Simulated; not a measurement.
# MnGa4 (Im-3m): the volume at zero pressure, part 2 of 3

Where does the pressure of MnGa4 (Im-3m) vanish?

DFT r²SCAN, scalar-relativistic, plane waves, PAW. The steps go on from the part before.

## (6) Next volume, run 5

input.yaml reads:

```yaml
crystal:
  lattice:
    - [-2.7823572156, 2.7823572156, 2.7823572156]
    - [2.7823572156, -2.7823572156, 2.7823572156]
    - [2.7823572156, 2.7823572156, -2.7823572156]
  atoms:
    - { symbol: Mn, position: [0.0, 0.0, 0.0], spin: 1.33 }
    - { symbol: Ga, position: [0.0, 0.0, 0.5] }
    - { symbol: Ga, position: [0.0, 0.5, 0.0] }
    - { symbol: Ga, position: [0.5, 0.0, 0.0] }
    - { symbol: Ga, position: [0.5, 0.5, 0.5] }
basis:
  ecutwfc: 500
  ecutrho_ratio: 4
kpoints:
  mp_grid: { grid: [10, 10, 10] }
hamiltonian:
  xc: r2scan
scf:
  occupations: { method: gaussian, width: 0.05 }
output:
  forces: true
  stress: true
  eigenvalues: true
  populations: true
magnetization:
  spin_polarized: true
```

Command:

```sh
$ dft run input.yaml --threads 2 --pin off --max-ram 5120MiB --backend cpu --events-out ev --progress --plain --runs-dir out
```

What it wrote:

```text
Warning: RAYON_NUM_THREADS=2 ignored (pool sized by the plan → 2); use --threads N
Engine: dft, x86_64-unknown-linux-gnu
Pseudopotentials: kind: paw
Pseudopotential: Mn, paw, valence charge 15, recommended cutoff 500 eV (meta_gga), Mn.paw
Pseudopotential: Ga, paw, valence charge 13, recommended cutoff 500 eV (meta_gga), Ga.paw
Functional definition: r2SCAN
  parameter k0 = 0.174
  parameter k1 = 0.065
  parameter a1 = 4.9479
  exchange = r2scan_x(k0 = k0, k1 = k1, a1 = a1)
  correlation = r2scan_c
Crystal: 5 atoms, lattice volume = 86.159 Å³
Basis set: ecut = 500 eV, 2171 PW (Γ), exchange–correlation on 144×144×144 points (64 copies of the dense FFT grid, shifted against one another)
Bands: 41, of which v1, the nominal top of the filled ones, is band 34 counted from 1 (33 counted from 0)
Symmetry: 48 space group operations
Space group: Im-3m (ITA 229), of the structure as read, at distance tolerance 4.4e-5 Å
Magnetic group: BNS 229.140 (UNI 1642), of the structure as read, at distance tolerance 4.4e-5 Å
k-points: 47 of 1000
Non-local potential: Mn, projectors of the file, l = 0: 3, l = 1: 2, l = 2: 3, l = 3: 1
Non-local potential: Ga, projectors of the file, l = 0: 2, l = 1: 2, l = 2: 3, l = 3: 1
PAW form: soft (Blöchl's): semilocal exchange-correlation on the pseudo side does not see the compensation charge
PAW frozen core: Mn, regenerated for the run's functional (the file was generated under x = pbe(κ = 0.804, μ = 0.2195149727645171), c = pbe(β = 0.06672455060314922))
PAW frozen core: Ga, regenerated for the run's functional (the file was generated under x = pbe(κ = 0.804, μ = 0.2195149727645171), c = pbe(β = 0.06672455060314922))
PAW one-centre angular grid: Mn, 590 points (default); XC on 160 Gauss nodes
PAW one-centre angular grid: Ga, 590 points (default); XC on 160 Gauss nodes
Initial density: superposition of atomic densities (chi_scale 0.1, normalization cell)
Starting moments: Σ|m| = 1.33 μB on 1 of 5 sites
Initial wavefunctions: pseudopotential atomic-orbital guess
Functional: x = r2scan, c = r2scan; τ floored in thin density (d = 2e-4 eV/Å³)
SCF iter   1: F=—  HF=-19064.537238 eV  |F-HF|=—  |Δ(HF+E_count)|=         —  Δρ=2.46e-2 (↑2.46e-2 ↓2.41e-2)  dr2=2.50e0  dr2_τ=1.50e-2  dr2_m=4.06e-2  M=0.858 μB ∫|m|=1.459 μB  β_m=0.85  ethr=3.10e-3  ⟨swp⟩=6.2  Hψ=13227  notcnv=0  defer=2
Mixer restart at iter 1: flushing history
preconditioner: auto → Kerker (q_TF=auto, 2.616 Å⁻¹)  [metal: Δε(μ)=0.011 eV  Ē_g=14.672 eV  σ=0.050 eV  W_gap=0.12  n_scr=18 (ndim 8)  ℏωp=30.7 eV  f_vac=0.000  D(μ)=1.86/eV (n_scr^D=12)]
spin=Collinear: Kerker preconditioning applied to the charge; magnetization (m = ρ↑ − ρ↓) channel mixes plain (no charge-response kernel on spin).
SCF iter   2: F=—  HF=-19064.585599 eV  |F-HF|=—  |Δ(HF+E_count)|=   4.84e-2  Δρ=1.95e-2 (↑1.95e-2 ↓1.83e-2)  dr2=2.56e0  dr2_τ=2.56e-3  dr2_m=1.14e-2  M=0.858 μB ∫|m|=1.548 μB  β_m=1.00  ethr=3.10e-3  ⟨swp⟩=2.0  Hψ=5094  notcnv=0  defer=207  κ⁻¹=1.0e0(r=1)
SCF iter   3: F=—  HF=-19064.889598 eV  |F-HF|=—  |Δ(HF+E_count)|=   3.04e-1  Δρ=1.81e-2 (↑1.81e-2 ↓1.71e-2)  dr2=2.40e0  dr2_τ=1.59e-3  dr2_m=4.01e-3  M=0.858 μB ∫|m|=1.562 μB  β_m=0.30  ethr=3.10e-3  ⟨swp⟩=2.0  Hψ=4298  notcnv=0  defer=202  κ⁻¹=1.1e-2(r=2)
SCF iter   4: F=—  HF=-19065.125183 eV  |F-HF|=—  |Δ(HF+E_count)|=   2.36e-1  Δρ=1.66e-2 (↑1.66e-2 ↓1.12e-2)  dr2=3.01e-1  dr2_τ=5.86e-3  dr2_m=1.21e-1  M=0.858 μB ∫|m|=1.657 μB  β_m=0.94  ethr=3.10e-3  ⟨swp⟩=3.3  Hψ=8079  notcnv=0  defer=212  κ⁻¹=1.0e-3(r=3)
SCF iter   5: F=—  HF=-19065.282713 eV  |F-HF|=—  |Δ(HF+E_count)|=   1.58e-1  Δρ=8.79e-3 (↑8.79e-3 ↓4.53e-3)  dr2=9.62e-2  dr2_τ=1.08e-3  dr2_m=6.94e-3  M=0.864 μB ∫|m|=1.564 μB  β_m=1.00  ethr=4.50e-4  ⟨swp⟩=2.9  Hψ=8519  notcnv=0  defer=212  κ⁻¹=7.2e-4(r=4)
SCF iter   6: F=—  HF=-19065.270846 eV  |F-HF|=—  |Δ(HF+E_count)|=         —  Δρ=5.98e-3 (↑5.98e-3 ↓4.55e-3)  dr2=6.94e-2  dr2_τ=4.47e-4  dr2_m=5.85e-4  M=0.861 μB ∫|m|=1.518 μB  β_m=1.00  ethr=1.44e-4  ⟨swp⟩=2.9  Hψ=7782  notcnv=0  defer=212
Mixer restart at iter 6: flushing history
SCF iter   7: F=—  HF=-19065.413001 eV  |F-HF|=—  |Δ(HF+E_count)|=   1.42e-1  Δρ=4.84e-3 (↑4.55e-3 ↓4.84e-3)  dr2=7.16e-2  dr2_τ=5.09e-4  dr2_m=3.30e-5  M=0.864 μB ∫|m|=1.516 μB  β_m=1.00  ethr=1.04e-4  ⟨swp⟩=2.4  Hψ=4732  notcnv=0  defer=212  κ⁻¹=1.0e0(r=1)
SCF iter   8: F=—  HF=-19065.441353 eV  |F-HF|=—  |Δ(HF+E_count)|=   2.84e-2  Δρ=4.69e-3 (↑4.27e-3 ↓4.69e-3)  dr2=6.89e-2  dr2_τ=4.54e-4  dr2_m=5.30e-5  M=0.866 μB ∫|m|=1.519 μB  β_m=1.00  ethr=1.04e-4  ⟨swp⟩=2.0  Hψ=4388  notcnv=0  defer=212  κ⁻¹=1.5e-2(r=2)
SCF iter   9: F=—  HF=-19065.614086 eV  |F-HF|=—  |Δ(HF+E_count)|=   1.73e-1  Δρ=1.73e-3 (↑1.73e-3 ↓1.06e-3)  dr2=9.97e-3  dr2_τ=2.06e-5  dr2_m=2.78e-4  M=0.881 μB ∫|m|=1.585 μB  β_m=1.00  ethr=1.03e-4  ⟨swp⟩=2.9  Hψ=7755  notcnv=0  defer=212  κ⁻¹=9.1e-5(r=3)
SCF iter  10: F=—  HF=-19065.627480 eV  |F-HF|=—  |Δ(HF+E_count)|=   1.34e-2  Δρ=5.01e-4 (↑4.68e-4 ↓5.01e-4)  dr2=6.86e-4  dr2_τ=5.98e-6  dr2_m=1.79e-5  M=0.881 μB ∫|m|=1.592 μB  β_m=1.00  ethr=1.49e-5  ⟨swp⟩=2.0  Hψ=7049  notcnv=0  defer=215  κ⁻¹=2.2e-5(r=4)
SCF iter  11: F=—  HF=-19065.627863 eV  |F-HF|=—  |Δ(HF+E_count)|=   3.84e-4  Δρ=3.38e-4 (↑3.21e-4 ↓3.38e-4)  dr2=2.73e-4  dr2_τ=1.66e-6  dr2_m=1.11e-6  M=0.881 μB ∫|m|=1.587 μB  β_m=1.00  ethr=1.02e-6  ⟨swp⟩=2.0  Hψ=7014  notcnv=0  defer=215  κ⁻¹=2.2e-5(r=5)
SCF iter  12: F=—  HF=-19065.627799 eV  |F-HF|=—  |Δ(HF+E_count)|=   6.40e-5  Δρ=2.64e-4 (↑1.09e-4 ↓2.64e-4)  dr2=7.41e-5  dr2_τ=7.61e-7  dr2_m=1.08e-5  M=0.881 μB ∫|m|=1.580 μB  β_m=1.00  ethr=4.07e-7  ⟨swp⟩=2.0  Hψ=7134  notcnv=0  defer=215  κ⁻¹=2.1e-5(r=6)
SCF iter  13: F=—  HF=-19065.627915 eV  |F-HF|=—  |Δ(HF+E_count)|=   1.16e-4  Δρ=6.14e-5 (↑4.51e-5 ↓6.14e-5)  dr2=5.11e-6  dr2_τ=4.25e-8  dr2_m=2.66e-7  M=0.881 μB ∫|m|=1.584 μB  β_m=1.00  ethr=1.11e-7  ⟨swp⟩=2.0  Hψ=7026  notcnv=0  defer=215  κ⁻¹=1.9e-5(r=7)
SCF iter  14: F=—  HF=-19065.627932 eV  |F-HF|=—  |Δ(HF+E_count)|=   1.68e-5  Δρ=4.55e-5 (↑4.55e-5 ↓4.31e-5)  dr2=3.68e-6  dr2_τ=2.41e-8  dr2_m=1.05e-8  M=0.881 μB ∫|m|=1.584 μB  β_m=1.00  ethr=7.62e-9  ⟨swp⟩=2.0  Hψ=7029  notcnv=0  defer=215  κ⁻¹=5.1e-6(r=8)
SCF iter  15: F=—  HF=-19065.627926 eV  |F-HF|=—  |Δ(HF+E_count)|=   5.73e-6  Δρ=4.25e-5 (↑2.19e-5 ↓4.25e-5)  dr2=3.83e-6  dr2_τ=1.08e-8  dr2_m=1.86e-7  M=0.881 μB ∫|m|=1.584 μB  β_m=1.00  ethr=5.50e-9  ⟨swp⟩=2.0  Hψ=7016  notcnv=0  defer=215  κ⁻¹=4.4e-6(r=8)
SCF iter  16: F=—  HF=-19065.627937 eV  |F-HF|=—  |Δ(HF+E_count)|=   1.09e-5  Δρ=2.36e-5 (↑1.29e-5 ↓2.36e-5)  dr2=1.20e-6  dr2_τ=4.33e-9  dr2_m=3.19e-8  M=0.881 μB ∫|m|=1.583 μB  β_m=1.00  ethr=5.50e-9  ⟨swp⟩=2.0  Hψ=6895  notcnv=0  defer=215  κ⁻¹=3.2e-7(r=8)
SCF iter  17: F=—  HF=-19065.627938 eV  |F-HF|=—  |Δ(HF+E_count)|=   1.03e-6  Δρ=1.12e-5 (↑6.46e-6 ↓1.12e-5)  dr2=2.66e-7  dr2_τ=9.81e-10  dr2_m=6.36e-9  M=0.881 μB ∫|m|=1.582 μB  β_m=1.00  ethr=1.80e-9  ⟨swp⟩=2.0  Hψ=4472  notcnv=0  defer=215  κ⁻¹=5.9e-7(r=8)
SCF iter  18: F=—  HF=-19065.627939 eV  |F-HF|=—  |Δ(HF+E_count)|=   5.40e-7  Δρ=4.84e-6 (↑4.84e-6 ↓2.53e-6)  dr2=2.84e-8  dr2_τ=2.31e-10  dr2_m=2.32e-9  M=0.881 μB ∫|m|=1.582 μB  β_m=1.00  ethr=3.98e-10  ⟨swp⟩=2.0  Hψ=7022  notcnv=0  defer=215  κ⁻¹=1.9e-6(r=8)
SCF iter  19: F=—  HF=-19065.627939 eV  |F-HF|=—  |Δ(HF+E_count)|=   5.14e-8  Δρ=2.12e-6 (↑2.12e-6 ↓1.55e-6)  dr2=5.03e-9  dr2_τ=7.90e-11  dr2_m=3.61e-10  M=0.881 μB ∫|m|=1.582 μB  β_m=1.00  ethr=4.24e-11  ⟨swp⟩=2.0  Hψ=7022  notcnv=0  defer=215  κ⁻¹=3.4e-6(r=8)
SCF iter  20: F=—  HF=-19065.627939 eV  |F-HF|=—  |Δ(HF+E_count)|=   3.14e-9  Δρ=2.16e-6 (↑1.88e-6 ↓2.16e-6)  dr2=1.33e-8  dr2_τ=3.41e-11  dr2_m=2.54e-11  M=0.881 μB ∫|m|=1.582 μB  β_m=1.00  ethr=7.51e-12  ⟨swp⟩=2.8  Hψ=7290  notcnv=0  defer=215  κ⁻¹=6.4e-7(r=8)
SCF iter  21: F=-19065.627939 eV  HF=-19065.627939 eV  |F-HF|=3.71e-9  |Δ(HF+E_count)|=   1.61e-8  Δρ=6.73e-7 (↑5.87e-7 ↓6.73e-7)  dr2=4.22e-10  dr2_τ=1.32e-11  dr2_m=1.06e-10  M=0.881 μB ∫|m|=1.582 μB  ethr=7.51e-12  ⟨swp⟩=7.9  Hψ=14919  notcnv=0
SCF 1 converged in 21 iterations: F = -19065.627939 eV  dr2 = 4.22e-10
this state was not tested for a lower state beside it, because the mixer in use, unlike msr1, does not test its closes by its own steps (another_mixer; see scf.mixing.algorithm and scf.lower_state_search)
SCF converged after 21 iterations
Magnetization: 0.8805 μB (33.9403 up, 33.0597 down)
Absolute magnetization: 1.5739 μB (∫|ρ↑−ρ↓|, with the PAW one-centre terms)
Spin contamination: 0.1638 ħ² per cell (⟨S²⟩ above its minimum at these occupations)
Per-site moments (μB) at R_I (Å): [(1.1788493277738896, 0.9939567128339211), (-0.03436879630029323, 0.9939567128339211), (-0.03436879630029326, 0.9939567128339211), (-0.03436879630029353, 0.9939567128339211), (-0.03436879630029328, 0.9939567128339211)]
Free energy (F): -19065.627939 eV
Harris-Foulkes:  -19065.627939 eV  (|F-HF|=3.71e-9)
Internal energy: -19065.625870 eV  (E = F + TS)
E sigma→0 (E₀):  -19065.626904 eV
Entropy (-TS):   -0.002069 eV (-0.414 meV/atom)
Fermi energy:    10.839747 eV
--- Per-component energies (eV) ---
  E_band       = -430.127192
  E_kinetic    = 771.163691
  E_local      = -9763.479593  (includes V_loc(G=0)·N_el)
  E_nonlocal   = 1938.644776
  E_hartree    = 4499.126092
  E_xc         = -362.653413
  E_vxc        = -405.287342  (∫ρ·V_xc dr)
  E_paw        = -9313.612048  (= ΣΔE_a)
  E_vpaw       = -1993.880762  (= ΣTr[D̂ρ^β])
  E_aug_tail   = -0.000168  (compensation charges beyond the density's cutoff)
  E_vtau       = 24.460531  (kinetic-family band-sum trace: ∫τ·v_τ [+ j·A + Jᵃ·Aᵃ] dr)
  E_ewald      = -6831.919885
  E_core_change = -2.895323  (= ΣΔE_core)
  E_smearing   = -0.002069  (= −TS)
  E_closure    = 0.000000  (closes the sum)
  Σ components = -19065.627939   (vs F -19065.627939, Δ=0.00e0)
--- Forces (eV/Å), atoms counted from 1 ---
  atom   1  Mn    -0.00000000     0.00000000    -0.00000000
  atom   2  Ga     0.00000000     0.00000000    -0.00000000
  atom   3  Ga     0.00000000    -0.00000000     0.00000000
  atom   4  Ga     0.00000000    -0.00000000    -0.00000000
  atom   5  Ga     0.00000000     0.00000000     0.00000000
  max |Σ_I F_I| component: 3.13e-29 eV/Å
--- Stress (GPa, compression-positive) ---
       -0.911073       0.000000       0.000000
       -0.000000      -0.911073       0.000000
        0.000000      -0.000000      -0.911073
  P = ⅓ Tr σ = -0.9111 GPa (-9.111 kbar)
--- Band table (eV; the first three rows and the last of 94) ---
  k-point 0 ↑: bands = ["-72.1076", "-39.6223", "-39.6223", "-39.6223", "-4.8669", "-4.8669", "-4.7701", "-4.7611", "-4.7611", "-4.6955", "-4.6955", "-4.6955", "-4.5336", "-4.5336", "-4.5336", "-4.5266", "-4.5266", "-4.5266", "-4.3971", "-4.3971", "-4.3971", "-4.2492", "-4.2492", "-4.2492", "-0.5075", "6.7042", "6.7042", "6.7042", "8.8065", "8.8065", "8.9185", "8.9185", "8.9185", "9.8378", "9.8378", "9.8378", "12.2362", "12.2362", "12.2362", "14.7299", "15.5831"]
  k-point 1 ↑: bands = ["-72.1076", "-39.6224", "-39.6224", "-39.6223", "-4.8613", "-4.8548", "-4.7611", "-4.7539", "-4.7514", "-4.6983", "-4.6866", "-4.6864", "-4.5374", "-4.5336", "-4.5323", "-4.5314", "-4.5260", "-4.5258", "-4.4033", "-4.3998", "-4.3993", "-4.2663", "-4.2579", "-4.2571", "-0.4060", "6.3605", "6.5171", "6.6312", "8.5681", "8.6993", "8.7110", "8.8806", "8.9431", "9.9498", "10.0570", "10.1077", "12.3469", "12.5108", "12.5342", "15.0841", "15.8140"]
  k-point 2 ↑: bands = ["-72.1076", "-39.6228", "-39.6225", "-39.6223", "-4.8455", "-4.8195", "-4.7392", "-4.7328", "-4.7213", "-4.7063", "-4.6614", "-4.6606", "-4.5488", "-4.5486", "-4.5376", "-4.5318", "-4.5196", "-4.5169", "-4.4223", "-4.4077", "-4.4056", "-4.3150", "-4.2825", "-4.2794", "-0.1014", "5.4375", "6.1313", "6.4564", "8.0446", "8.5516", "8.5942", "8.7910", "8.8575", "10.3110", "10.4221", "10.6337", "12.7815", "12.9476", "13.2738", "16.0038", "16.2940"]
  k-point 46 ↓: bands = ["-70.4155", "-37.9400", "-37.9400", "-37.9400", "-4.8369", "-4.8369", "-4.8369", "-4.7231", "-4.7231", "-4.7231", "-4.5923", "-4.5923", "-4.5923", "-4.5454", "-4.5454", "-4.5454", "-4.5057", "-4.5057", "-4.5057", "-4.4219", "-4.4219", "-4.3733", "-4.2467", "-4.2467", "3.7350", "3.7350", "3.7350", "5.0861", "5.9822", "5.9822", "8.7532", "8.7532", "8.7532", "12.2300", "12.2300", "13.6323", "14.8381", "14.8381", "14.8381", "18.1898", "18.1898"]
--- Löwdin populations: 5 sites ---
  site symbol       q [e]    m [muB]
     0     Mn     14.5156     1.2495
     1     Ga     13.0871    -0.0882
     2     Ga     13.0871    -0.0882
     3     Ga     13.0871    -0.0882
     4     Ga     13.0871    -0.0882
  spilling = 0.002029 (of n_electrons = 67.000000)
```

Wall time 28 s (2 threads of Intel Xeon 6975P-C (Granite Rapids), shared host); peak memory 0.85 GiB.

Read off: volume 17.232 Å³/atom, pressure -0.91 GPa, a metal on this mesh, moments in the atoms' spheres Mn 1.18 μB.

[end of part 2 of 3]
